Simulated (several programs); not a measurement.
**Li3OCl (Pm-3m): methods side by side**

Li3OCl (Pm-3m) from a database of computed structures, relaxed with r2SCAN in the unnamed code, was computed with several methods. It is cubic, Pm-3m (No. 221); conventional cell a = 3.849 Å, 11.40 Å³ an atom. Li has 2 O at 1.92 Å and 4 Cl at 2.72 Å; Cl has 12 Li at 2.72 Å; O has 6 Li at 1.92 Å. No spin polarisation and no zero-point or thermal motion.

```
Li Cl O
1.0
     3.84896    0.00000    0.00000
     0.00000    3.84896    0.00000
     0.00000    0.00000    3.84896
Li Cl O
3 1 1
Direct
  0.00000 0.50000 0.50000
  0.50000 0.00000 0.50000
  0.50000 0.50000 0.00000
  0.00000 0.00000 0.00000
  0.50000 0.50000 0.50000
```

Gaps and times are for a single point on this cell; volume and bulk modulus come from each method's own relaxation or energy curve at fixed shape. Times are rough, from shared hosts (Arm Neoverse V2; Intel Xeon Platinum 8375C CPU @ 2.90GHz), and each method has its own mesh and cell size. Gaps from k meshes are read at a limited set of points (mesh, symmetry points, PBE's band edges), so each method's own least gap may be somewhat smaller. Minimal bases can be far off for gaps. Times of the plane-wave rungs are withheld (a dash), since they come from other jobs, hosts and meshes; the meshes of hybrids and Hartree-Fock don't converge their gaps to the digits shown. GLLB-SC's gap includes the derivative discontinuity. d marks a direct gap, i an indirect one (no mark: not told apart), a dash a value that wasn't computed or didn't pass its checks.

```json
{"method": "PBEsol", "kind": "semilocal", "gap (eV)": "–", "own volume (Å³/atom)": "11.33", "bulk modulus (GPa)": "–", "atoms computed": "5", "processor time": "–"}
{"method": "light PBE (260 eV, its own mesh)", "kind": "light plane-wave", "gap (eV)": "4.93 d", "own volume (Å³/atom)": "–", "bulk modulus (GPa)": "–", "atoms computed": "5", "processor time": "0.67 s"}
{"method": "PBE", "kind": "semilocal", "gap (eV)": "4.89 d", "own volume (Å³/atom)": "11.74", "bulk modulus (GPa)": "52", "atoms computed": "5", "processor time": "–"}
{"method": "LDA", "kind": "semilocal", "gap (eV)": "4.64 d", "own volume (Å³/atom)": "10.72", "bulk modulus (GPa)": "–", "atoms computed": "5", "processor time": "–"}
{"method": "r2SCAN", "kind": "semilocal", "gap (eV)": "5.61 d", "own volume (Å³/atom)": "11.40", "bulk modulus (GPa)": "57", "atoms computed": "5", "processor time": "–"}
{"method": "GLLB-SC (GPAW)", "kind": "model potential", "gap (eV)": "8.74", "own volume (Å³/atom)": "–", "bulk modulus (GPa)": "–", "atoms computed": "5", "processor time": "–"}
{"method": "PBE/SZV (CP2K)", "kind": "small basis", "gap (eV)": "3.96 d", "own volume (Å³/atom)": "–", "bulk modulus (GPa)": "–", "atoms computed": "5", "processor time": "–"}
{"method": "PBE/DZVP (CP2K)", "kind": "small basis", "gap (eV)": "5.01 i", "own volume (Å³/atom)": "11.89", "bulk modulus (GPa)": "53", "atoms computed": "5", "processor time": "–"}
{"method": "PBE0", "kind": "hybrid", "gap (eV)": "7.16 d", "own volume (Å³/atom)": "–", "bulk modulus (GPa)": "–", "atoms computed": "5", "processor time": "–"}
{"method": "HSE06", "kind": "hybrid", "gap (eV)": "6.43 d", "own volume (Å³/atom)": "–", "bulk modulus (GPa)": "–", "atoms computed": "5", "processor time": "–"}
{"method": "DDH-PBE0", "kind": "hybrid", "gap (eV)": "7.77 d", "own volume (Å³/atom)": "–", "bulk modulus (GPa)": "–", "atoms computed": "5", "processor time": "–"}
{"method": "r2SCAN0", "kind": "hybrid", "gap (eV)": "7.62 d", "own volume (Å³/atom)": "–", "bulk modulus (GPa)": "–", "atoms computed": "5", "processor time": "–"}
```

Against HSE06 (6.43 eV) the nearest gap at the points sampled is that of PBE0 (+0.73 eV) and the farthest that of PBE/SZV (CP2K) (-2.47 eV). HSE06 is only a yardstick of convenience: for gaps this wide it usually falls short of measured ones, so a larger value can be the better one.

Volumes against r2SCAN's: PBEsol -0.7 %, PBE +3.0 %, LDA -6.0 %, PBE/DZVP (CP2K) +4.3 %.
